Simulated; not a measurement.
**CH3BF2Si: a spread of methods and bases**

How do the results and run time of CH3BF2Si respond when the settings are drawn wide?

Method: the settings change from run to run; program: unnamed code, Gaussian basis.

## Step 1: The molecule

The geometry comes from an earlier relaxation with PBE0-D4 in a triple-zeta def2 set; it is a stationary point, not always the lowest conformer.

8 atoms, charge 0, spin multiplicity 1.

Atoms are counted from 1 here; the program's logs count them from 0.

Bond lengths: F1–C2 1.331 Å, C2–B3 1.457 Å, C2–H6 1.090 Å, B3–Si4 1.874 Å, B3–H7 1.191 Å, Si4–F5 1.592 Å, Si4–H8 1.486 Å. Angles: F1–C2–B3 123.7°, F1–C2–H6 109.3°, B3–C2–H6 127.1°, C2–B3–Si4 107.3°, C2–B3–H7 128.8°, Si4–B3–H7 123.9°, B3–Si4–F5 122.8°, B3–Si4–H8 133.0°, F5–Si4–H8 104.2°.

## Step 2: B3LYP5/cc-pVDZ

Input file in.yaml:

```yaml
crystal:
  periodic: [false, false, false]
  atoms:
    - {symbol: F, position_ang: [0.393852, 1.647895, 1.967310]}
    - {symbol: C, position_ang: [-0.012980, 0.921741, 0.928570]}
    - {symbol: B, position_ang: [0.760004, -0.172784, 0.355441]}
    - {symbol: Si, position_ang: [-0.235779, -0.871140, -1.070716]}
    - {symbol: F, position_ang: [-1.657802, -0.293338, -1.494683]}
    - {symbol: H, position_ang: [-0.988195, 1.280143, 0.599461]}
    - {symbol: H, position_ang: [1.824431, -0.589813, 0.688251]}
    - {symbol: H, position_ang: [0.008668, -1.979802, -2.029534]}
basis:
  gaussian: {orbitals: cc-pVDZ}
hamiltonian: {xc: {name: B3LYP5}}
output: {forces: true}
```

Run with:

```
$ dft run in.yaml --threads 2 --pin off --events-out ev --progress --plain --max-ram 4352MiB
```

Log, cut to the lines that bear on the results:

```text
Functional definition: B3LYP5
  name "B3LYP5"
  cite "Stephens, Devlin, Chabalowski & Frisch, J. Phys. Chem. 98, 11623 (1994) doi:10.1021/j100096a001"
  cite "Becke, Phys. Rev. A 38, 3098 (1988) doi:10.1103/PhysRevA.38.3098"
  cite "Lee, Yang & Parr, Phys. Rev. B 37, 785 (1988) doi:10.1103/PhysRevB.37.785"
  cite "Vosko, Wilk & Nusair, Can. J. Phys. 58, 1200 (1980) doi:10.1139/p80-159"
[...]
833 factors; integrals over basis functions are off by at most 1.0e-3 eV
[...]
mean field -15068.74983337 eV, -553.7663424108 hartree, gradient 1.9e-5 eV, S^2 0.000000; 0 other end points of the search recorded, 0 dependent functions left out
[...]
reference -15068.75005173 eV, -553.7663504355 hartree; 23, 23 occupied and 66, 66 virtual orbitals, 833 factors
Total energy: -15068.75005173 eV, -553.7663504355 hartree
Atom 0 at     0.393852     1.647895     1.967310 Å, force     0.180529     0.284826     0.421932 eV/Å
Atom 1 at    -0.012980     0.921741     0.928570 Å, force    -0.029831    -0.034436    -0.057463 eV/Å
Atom 2 at     0.760004    -0.172784     0.355441 Å, force     0.049278    -0.076023    -0.042534 eV/Å
Atom 3 at    -0.235779    -0.871140    -1.070716 Å, force     1.687158    -0.795609     0.389540 eV/Å
Atom 4 at    -1.657802    -0.293338    -1.494683 Å, force    -1.821488     0.760959    -0.521303 eV/Å
Atom 5 at    -0.988195     1.280143     0.599461 Å, force    -0.300572     0.098314    -0.113921 eV/Å
Atom 6 at     1.824431    -0.589813     0.688251 Å, force     0.192648    -0.075869     0.059905 eV/Å
Atom 7 at     0.008668    -1.979802    -2.029534 Å, force     0.042278    -0.162162    -0.136157 eV/Å
Dipole moment:    -0.146417    -0.227826    -0.338104 e Å
```

Run time: 1.9 s. Hardware: 2 threads of Arm Neoverse V1, shared host.

Largest force 2.042 eV/Å, dipole 2.08 D.

## Step 3: RPBE/def2-TZVP

Set apart from the defaults: D3(BJ) dispersion, high accuracy, the search for lower states set to full.

Edit in.yaml of step 2 so:

```diff
@@ -12,4 +12,6 @@
 basis:
-  gaussian: {orbitals: cc-pVDZ}
-hamiltonian: {xc: {name: B3LYP5}}
+  gaussian: {orbitals: def2-TZVP}
+hamiltonian: {xc: {name: RPBE}, dispersion: d3bj}
+accuracy: high
+scf: {lower_state_search: full}
 output: {forces: true}
```

Launched as before.

Log, cut to the lines that bear on the results:

```text
Functional definition: RPBE
  name "RPBE"
  cite "Hammer, Hansen & Nørskov, Phys. Rev. B 59, 7413 (1999) doi:10.1103/PhysRevB.59.7413"
  cite "Perdew, Burke & Ernzerhof, Phys. Rev. Lett. 77, 3865 (1996) doi:10.1103/PhysRevLett.77.3865"
[...]
3112 factors; integrals over basis functions are off by at most 4.0e-9 eV
[...]
mean field -15075.12397025 eV, -554.0005876206 hartree, gradient 4.9e-8 eV, S^2 0.000000; 0 other end points of the search recorded, 0 dependent functions left out
[...]
reference -15075.12397409 eV, -554.0005877617 hartree; 23, 23 occupied and 156, 156 virtual orbitals, 3112 factors
Total energy: -15076.09181726 eV, -554.0361553423 hartree
Atom 0 at     0.393852     1.647895     1.967310 Å, force     0.322041     0.558032     0.804558 eV/Å
Atom 1 at    -0.012980     0.921741     0.928570 Å, force    -0.318957    -0.224120    -0.459506 eV/Å
Atom 2 at     0.760004    -0.172784     0.355441 Å, force     0.223293    -0.244987    -0.092370 eV/Å
Atom 3 at    -0.235779    -0.871140    -1.070716 Å, force     0.677758    -0.242212     0.235501 eV/Å
Atom 4 at    -1.657802    -0.293338    -1.494683 Å, force    -0.832987     0.341774    -0.244648 eV/Å
Atom 5 at    -0.988195     1.280143     0.599461 Å, force    -0.243721     0.060805    -0.111631 eV/Å
Atom 6 at     1.824431    -0.589813     0.688251 Å, force     0.114114    -0.059351     0.020954 eV/Å
Atom 7 at     0.008668    -1.979802    -2.029534 Å, force     0.058458    -0.189940    -0.152858 eV/Å
Dipole moment:    -0.146318    -0.220267    -0.330290 e Å
```

Run time: 15 s. Hardware: 2 threads of Arm Neoverse V1, shared host; peak memory 0.72 GiB.

Largest force 1.031 eV/Å, dipole 2.03 D.

## Step 4: wB97X/cc-pVDZ

Set apart from the defaults: atoms shaken by 0.08 Å, a point charge of 0.50 e beside it.

Input file in.yaml:

```yaml
crystal:
  periodic: [false, false, false]
  atoms:
    - {symbol: F, position_ang: [0.548795, 1.746282, 2.047154]}
    - {symbol: C, position_ang: [0.044548, 0.794930, 0.934216]}
    - {symbol: B, position_ang: [0.784293, -0.276017, 0.422652]}
    - {symbol: Si, position_ang: [-0.159770, -0.889816, -1.110531]}
    - {symbol: F, position_ang: [-1.806092, -0.334734, -1.641921]}
    - {symbol: H, position_ang: [-1.058508, 1.089186, 0.566096]}
    - {symbol: H, position_ang: [1.817567, -0.606688, 0.713166]}
    - {symbol: H, position_ang: [0.126547, -2.150984, -1.983793]}
basis:
  gaussian: {orbitals: cc-pVDZ, point_charges: [{charge: 0.50, position_ang: [5.509, -0.619, 0.329]}]}
hamiltonian: {xc: {name: wB97X}}
```

Launched as before.

Log, cut to the lines that bear on the results:

```text
Functional definition: wB97X
  name "wB97X"
  cite "Chai & Head-Gordon, J. Chem. Phys. 128, 084106 (2008) doi:10.1063/1.2834918"
  cite "Becke, J. Chem. Phys. 107, 8554 (1997) doi:10.1063/1.475007"
[...]
  # The coefficients of nought are those of the uniform gas.
[...]
      + exact_x_lr(omega)
[...]
      + integral(e_c_pw_opposite_spin*poly(b97_u_opposite, 1, cos1, cos2, cos3, cos4))
835 factors; integrals over basis functions are off by at most 1.1e-3 eV
252 factors; integrals over basis functions are off by at most 8.7e-6 eV
[...]
mean field -15069.39093532 eV, -553.7899024731 hartree, gradient 4.9e-5 eV, S^2 0.000000; 0 other end points of the search recorded, 0 dependent functions left out
reference -15069.39090912 eV, -553.7899015100 hartree; 23, 23 occupied and 66, 66 virtual orbitals, 835 factors
Total energy: -15069.39090912 eV, -553.7899015100 hartree
```

Run time: 3.8 s. Hardware: 2 threads of Arm Neoverse V1, shared host.

## Step 5: SVWN5/def2-TZVPD

Set apart from the defaults: atoms shaken by 0.08 Å.

Input file in.yaml:

```yaml
crystal:
  periodic: [false, false, false]
  atoms:
    - {symbol: F, position_ang: [0.312094, 1.654251, 2.038511]}
    - {symbol: C, position_ang: [-0.114513, 0.983717, 0.949256]}
    - {symbol: B, position_ang: [0.782196, -0.193139, 0.323043]}
    - {symbol: Si, position_ang: [-0.272096, -0.833293, -1.080083]}
    - {symbol: F, position_ang: [-1.687716, -0.286013, -1.434516]}
    - {symbol: H, position_ang: [-1.066821, 1.328732, 0.611425]}
    - {symbol: H, position_ang: [1.921448, -0.618950, 0.620153]}
    - {symbol: H, position_ang: [0.100503, -2.013580, -2.037160]}
basis:
  gaussian: {orbitals: def2-TZVPD}
hamiltonian: {xc: {name: SVWN5}}
```

The command is unchanged.

Log:

```text
Functional definition: SVWN5
  name "SVWN5"
  cite "Dirac, Proc. Camb. Phil. Soc. 26, 376 (1930) doi:10.1017/S0305004100016108"
  cite "Slater, Phys. Rev. 81, 385 (1951) doi:10.1103/PhysRev.81.385"
  cite "Vosko, Wilk & Nusair, Can. J. Phys. 58, 1200 (1980) doi:10.1139/p80-159"
  exchange = slater_x
  correlation = vwn5_c
1161 factors; their error is unknown
mean field evaluation 1: about -14984.3693 eV, gradient 5.6e1 eV
mean field evaluation 2: about -14945.5208 eV, gradient 1.2e2 eV
mean field evaluation 4: about -14990.0643 eV, gradient 2.9e1 eV
mean field evaluation 8: about -14992.7043 eV, gradient 3.0e-1 eV
mean field evaluation 16: about -14992.6873 eV, gradient 1.1e-3 eV
mean field -14992.68729563 eV, -550.9710957059 hartree, gradient 5.9e-5 eV, S^2 0.000000; 0 other end points of the search recorded, 0 dependent functions left out
reference -14992.68735237 eV, -550.9710977912 hartree; 23, 23 occupied and 201, 201 virtual orbitals, 1161 factors
Total energy: -14992.68735237 eV, -550.9710977912 hartree
```

Run time: 2.1 s. Hardware: 2 threads of Arm Neoverse V1, shared host.

## Step 6: wB97X-V/def2-TZVPP

Input file in.yaml:

```yaml
crystal:
  periodic: [false, false, false]
  atoms:
    - {symbol: F, position_ang: [0.393852, 1.647895, 1.967310]}
    - {symbol: C, position_ang: [-0.012980, 0.921741, 0.928570]}
    - {symbol: B, position_ang: [0.760004, -0.172784, 0.355441]}
    - {symbol: Si, position_ang: [-0.235779, -0.871140, -1.070716]}
    - {symbol: F, position_ang: [-1.657802, -0.293338, -1.494683]}
    - {symbol: H, position_ang: [-0.988195, 1.280143, 0.599461]}
    - {symbol: H, position_ang: [1.824431, -0.589813, 0.688251]}
    - {symbol: H, position_ang: [0.008668, -1.979802, -2.029534]}
basis:
  gaussian: {orbitals: def2-TZVPP}
hamiltonian: {xc: {name: wB97X-V}}
```

The command is unchanged.

Log, cut to the lines that bear on the results:

```text
Functional definition: wB97X-V
  name "wB97X-V"
  cite "Mardirossian & Head-Gordon, Phys. Chem. Chem. Phys. 16, 9904 (2014) doi:10.1039/C3CP54374A"
  cite "Becke, J. Chem. Phys. 107, 8554 (1997) doi:10.1063/1.475007"
  cite "Vydrov & Van Voorhis, J. Chem. Phys. 133, 244103 (2010) doi:10.1063/1.3521275"
[...]
      + integral(e_c_pw_opposite_spin*poly(b97_u_opposite, cos0, cos1)) + vv10(b, c)
1129 factors; their error is unknown
254 factors; integrals over basis functions are off by at most 9.2e-6 eV
[...]
mean field -15072.48333136 eV, -553.9035459314 hartree, gradient 1.6e-5 eV, S^2 0.000000; 0 other end points of the search recorded, 0 dependent functions left out
reference -15072.48332940 eV, -553.9035458593 hartree; 23, 23 occupied and 185, 185 virtual orbitals, 1129 factors
Total energy: -15072.48332940 eV, -553.9035458593 hartree
```

Run time: 10 s. Hardware: 2 threads of Arm Neoverse V1, shared host; peak memory 0.43 GiB.

## Step 7: CCSD(T)/def2-TZVP

This run has correlated electrons set to outside_noble_gas, 2 DIIS vectors, high accuracy.

Edit in.yaml of step 6 so:

```diff
@@ -12,3 +12,5 @@
 basis:
-  gaussian: {orbitals: def2-TZVPP}
-hamiltonian: {xc: {name: wB97X-V}}
+  gaussian: {orbitals: def2-TZVP}
+hamiltonian: {xc: {name: HF}}
+correlation: {method: ccsd_t, electrons: outside_noble_gas, diis_vectors: 2}
+accuracy: high
```

The command is unchanged.

Log, cut to the lines that bear on the results:

```text
Functional definition: HF
  name "HF"
  cite "Fock, Z. Phys. 61, 126 (1930) doi:10.1007/BF01340294"
  parent pbe
[...]
3112 factors; integrals over basis functions are off by at most 4.0e-9 eV
[...]
mean field -15026.02669906 eV, -552.1962961837 hartree, gradient 1.3e-8 eV, S^2 0.000000; 0 other end points of the search recorded, 0 dependent functions left out; unrestricted orbitals would lower it
9 core orbitals not correlated: weight in the atoms' cores, before any rotation towards them, 1.000 or more for the frozen orbitals, at most 0.000 for the correlated occupied ones
reference -15026.02669906 eV, -552.1962961837 hartree; 14, 14 occupied and 156, 156 virtual orbitals, 3112 factors
second order -23.69488581 eV of doubles, -0.00000000 eV of singles
cycle   1  -23.68143485 eV  change    1.3e-2 eV  update   1.2e-1
[...]
cycle  29  -24.41126133 eV  change  -1.5e-11 eV  update   2.4e-9
perturbative correction -0.98273174 eV, -0.0361147253 hartree
Total energy: -15051.42069212 eV, -553.1295082162 hartree
```

It took 3.6 min on 2 threads of Arm Neoverse V1, shared host; peak memory 3.5 GiB.

T1 0.016.

## Step 8: revPBE/x2c-TZVPPall

Set apart from the defaults: coordinates scaled by 1.05.

Input file in.yaml:

```yaml
crystal:
  periodic: [false, false, false]
  atoms:
    - {symbol: F, position_ang: [0.413545, 1.730290, 2.065675]}
    - {symbol: C, position_ang: [-0.013629, 0.967828, 0.974998]}
    - {symbol: B, position_ang: [0.798004, -0.181423, 0.373213]}
    - {symbol: Si, position_ang: [-0.247568, -0.914697, -1.124252]}
    - {symbol: F, position_ang: [-1.740693, -0.308005, -1.569417]}
    - {symbol: H, position_ang: [-1.037604, 1.344150, 0.629434]}
    - {symbol: H, position_ang: [1.915653, -0.619304, 0.722664]}
    - {symbol: H, position_ang: [0.009101, -2.078793, -2.131011]}
basis:
  gaussian: {orbitals: x2c-TZVPPall}
hamiltonian: {xc: {name: revPBE}}
```

Same command.

Log:

```text
Functional definition: revPBE
  name "revPBE"
  cite "Zhang & Yang, Phys. Rev. Lett. 80, 890 (1998) doi:10.1103/PhysRevLett.80.890"
  cite "Perdew, Burke & Ernzerhof, Phys. Rev. Lett. 77, 3865 (1996) doi:10.1103/PhysRevLett.77.3865"
  parameter kappa = 1.245
  parameter beta = 0.06672455060314922
  exchange = pbe_x(kappa = kappa, mu = beta*pi^2/3)
  correlation = pbe_c(beta = beta)
1141 factors; their error is unknown
mean field evaluation 1: about -15085.4407 eV, gradient 5.7e1 eV
mean field evaluation 2: about -15030.9578 eV, gradient 1.4e2 eV
mean field evaluation 4: about -15089.3804 eV, gradient 3.7e1 eV
mean field evaluation 8: about -15094.2689 eV, gradient 2.9e-1 eV
mean field evaluation 16: about -15094.2472 eV, gradient 4.4e-4 eV
mean field -15094.24722834 eV, -554.7033543933 hartree, gradient 3.2e-5 eV, S^2 0.000000; 0 other end points of the search recorded, 0 dependent functions left out
reference -15094.24727719 eV, -554.7033561886 hartree; 23, 23 occupied and 185, 185 virtual orbitals, 1141 factors
Total energy: -15094.24727719 eV, -554.7033561886 hartree
Relativity: scalar
```

Wall time 2.6 s (2 threads of Arm Neoverse V1, shared host).

## Step 9: PBE/pcseg-2

Options: unrestricted orbitals, atoms shaken by 0.03 Å, density fitting with def2-universal-jkfit.

Input file in.yaml:

```yaml
crystal:
  periodic: [false, false, false]
  atoms:
    - {symbol: F, position_ang: [0.428224, 1.603660, 1.944819]}
    - {symbol: C, position_ang: [0.020828, 0.957869, 0.936167]}
    - {symbol: B, position_ang: [0.734224, -0.155641, 0.350395]}
    - {symbol: Si, position_ang: [-0.204846, -0.895969, -1.094929]}
    - {symbol: F, position_ang: [-1.659769, -0.282491, -1.438754]}
    - {symbol: H, position_ang: [-0.982000, 1.253748, 0.535842]}
    - {symbol: H, position_ang: [1.817587, -0.647013, 0.721579]}
    - {symbol: H, position_ang: [0.019140, -1.978614, -2.019230]}
basis:
  gaussian: {orbitals: pcseg-2, fitting: {mean_field: def2-universal-jkfit}}
magnetization: {spin_polarized: true, initial_magnetization: 0}
hamiltonian: {xc: {name: PBE}}
output: {forces: true}
```

Launched as before.

Log, cut to the lines that bear on the results:

```text
Functional definition: PBE
  name "PBE"
  cite "Perdew, Burke & Ernzerhof, Phys. Rev. Lett. 77, 3865 (1996) doi:10.1103/PhysRevLett.77.3865"
  parent pbe
[...]
486 factors; integrals over basis functions are off by at most 1.2e0 eV
[...]
mean field -15064.60290090 eV, -553.6139454536 hartree, gradient 4.4e-5 eV, S^2 0.000000; 1 other end points of the search recorded, 0 dependent functions left out
[...]
reference -15064.60294975 eV, -553.6139472488 hartree; 23, 23 occupied and 173, 173 virtual orbitals, 486 factors
Total energy: -15064.60294975 eV, -553.6139472488 hartree
Atom 0 at     0.428224     1.603660     1.944819 Å, force     0.835055     2.123890     2.827638 eV/Å
Atom 1 at     0.020828     0.957869     0.936167 Å, force    -1.966813    -1.678829    -2.922567 eV/Å
Atom 2 at     0.734224    -0.155641     0.350395 Å, force     1.655219    -1.294462    -0.074143 eV/Å
Atom 3 at    -0.204846    -0.895969    -1.094929 Å, force    -0.344433     0.952616     0.845164 eV/Å
Atom 4 at    -1.659769    -0.282491    -1.438754 Å, force    -0.048673    -0.135923    -0.259016 eV/Å
Atom 5 at    -0.982000     1.253748     0.535842 Å, force     0.493167     0.367625     0.561483 eV/Å
Atom 6 at     1.817587    -0.647013     0.721579 Å, force    -0.756893     0.431990    -0.291101 eV/Å
Atom 7 at     0.019140    -1.978614    -2.019230 Å, force     0.133371    -0.766907    -0.687458 eV/Å
Dipole moment:    -0.100709    -0.203223    -0.297119 e Å
```

Wall time 4.8 s (2 threads of Arm Neoverse V1, shared host).

Largest force 3.902 eV/Å, dipole 1.80 D, ⟨S²⟩ 0.000.

## Step 10: r2SCAN0/aug-pcseg-2

Set apart from the defaults: atoms shaken by 0.08 Å, D3(BJ) with three-body dispersion, the search for lower states set to off.

Input file in.yaml:

```yaml
crystal:
  periodic: [false, false, false]
  atoms:
    - {symbol: F, position_ang: [0.348973, 1.648454, 2.086586]}
    - {symbol: C, position_ang: [0.012177, 0.961381, 0.955976]}
    - {symbol: B, position_ang: [0.628112, -0.255200, 0.349215]}
    - {symbol: Si, position_ang: [-0.269411, -0.817191, -1.073108]}
    - {symbol: F, position_ang: [-1.698811, -0.369152, -1.447944]}
    - {symbol: H, position_ang: [-0.905926, 1.283841, 0.514810]}
    - {symbol: H, position_ang: [1.854231, -0.481341, 0.766232]}
    - {symbol: H, position_ang: [0.057850, -1.943200, -2.212823]}
basis:
  gaussian: {orbitals: aug-pcseg-2}
hamiltonian: {xc: {name: r2SCAN0}, dispersion: d3bjatm}
scf: {lower_state_search: off}
output: {forces: true}
```

Launched as before.

Log, cut to the lines that bear on the results:

```text
Functional definition: r2SCAN0
  name "r2SCAN0"
  cite "Bursch, Neugebauer, Ehlert & Grimme, J. Chem. Phys. 156, 134105 (2022) doi:10.1063/5.0086040"
  cite "Furness, Kaplan, Ning, Perdew & Sun, J. Phys. Chem. Lett. 11, 8208 (2020) doi:10.1021/acs.jpclett.0c02405"
  cite "Furness, Kaplan, Ning, Perdew & Sun, J. Phys. Chem. Lett. 11, 9248 (2020) doi:10.1021/acs.jpclett.0c03077"
  parent r2scan
[...]
1317 factors; their error is unknown
[...]
mean field -15070.23622444 eV, -553.8209662751 hartree, gradient 3.2e-6 eV, S^2 0.000000; 0 other end points of the search recorded, 0 dependent functions left out
[...]
reference -15070.23624343 eV, -553.8209669732 hartree; 23, 23 occupied and 280, 280 virtual orbitals, 1317 factors
Total energy: -15070.28553324 eV, -553.8227783402 hartree
Atom 0 at     0.348973     1.648454     2.086586 Å, force    -0.233328    -1.008748    -2.027817 eV/Å
Atom 1 at     0.012177     0.961381     0.955976 Å, force     0.008325    -1.299432     0.369146 eV/Å
Atom 2 at     0.628112    -0.255200     0.349215 Å, force     3.894426     2.274954     3.805387 eV/Å
Atom 3 at    -0.269411    -0.817191    -1.073108 Å, force     0.586517    -2.689112    -3.048785 eV/Å
Atom 4 at    -1.698811    -0.369152    -1.447944 Å, force    -1.246265     0.567752    -0.206358 eV/Å
Atom 5 at    -0.905926     1.283841     0.514810 Å, force    -0.614674     1.017377     0.467718 eV/Å
Atom 6 at     1.854231    -0.481341     0.766232 Å, force    -2.079513    -0.295049    -0.906172 eV/Å
Atom 7 at     0.057850    -1.943200    -2.212823 Å, force    -0.315488     1.432258     1.546881 eV/Å
Dipole moment:    -0.204824    -0.197838    -0.443036 e Å
Checks for a lower state left out: stability, starts, cluster_reference, orbital_swaps, neighbouring_geometries, increment
```

Run time: 15 s. Hardware: 2 threads of Arm Neoverse V1, shared host; peak memory 0.97 GiB.

Largest force 5.901 eV/Å, dipole 2.53 D.

## Step 11: All runs side by side

```csv
level,charge,multiplicity,geometry,functions,energy (eV),time
B3LYP5/cc-pVDZ,0,1,relaxed,89,-15068.750,1.9 s
RPBE/def2-TZVP,0,1,relaxed,179,-15076.092,15 s
wB97X/cc-pVDZ,0,1,"shaken, point charge",89,-15069.391,3.8 s
SVWN5/def2-TZVPD,0,1,shaken,224,-14992.687,2.1 s
wB97X-V/def2-TZVPP,0,1,relaxed,208,-15072.483,10 s
CCSD(T)/def2-TZVP,0,1,relaxed,179,-15051.421,3.6 min
revPBE/x2c-TZVPPall,0,1,scaled,208,-15094.247,2.6 s
PBE/pcseg-2,0,1,shaken,196,-15064.603,4.8 s
r2SCAN0/aug-pcseg-2,0,1,shaken,303,-15070.286,15 s
```

## Step 12: Outcome

| quantity | value |
| --- | --- |
| runs | 9 |
| quickest | B3LYP5/cc-pVDZ, 1.9 s |
| slowest | CCSD(T)/def2-TZVP, 3.6 min |
| spread of total energies, same state and geometry | 24.7 eV |
| dipole, same state and geometry | 2.03 to 2.08 D |

In words: Run time spans a factor of 117, from B3LYP5/cc-pVDZ to CCSD(T)/def2-TZVP. The jobs differ in tasks and options as well as level. At the PBE0-D4/def2-TZVP geometry and in the same state, runs without warnings or point charges leave forces up to 2.04 eV/Å (B3LYP5/cc-pVDZ), against 5.9 eV/Å where the atoms were moved.
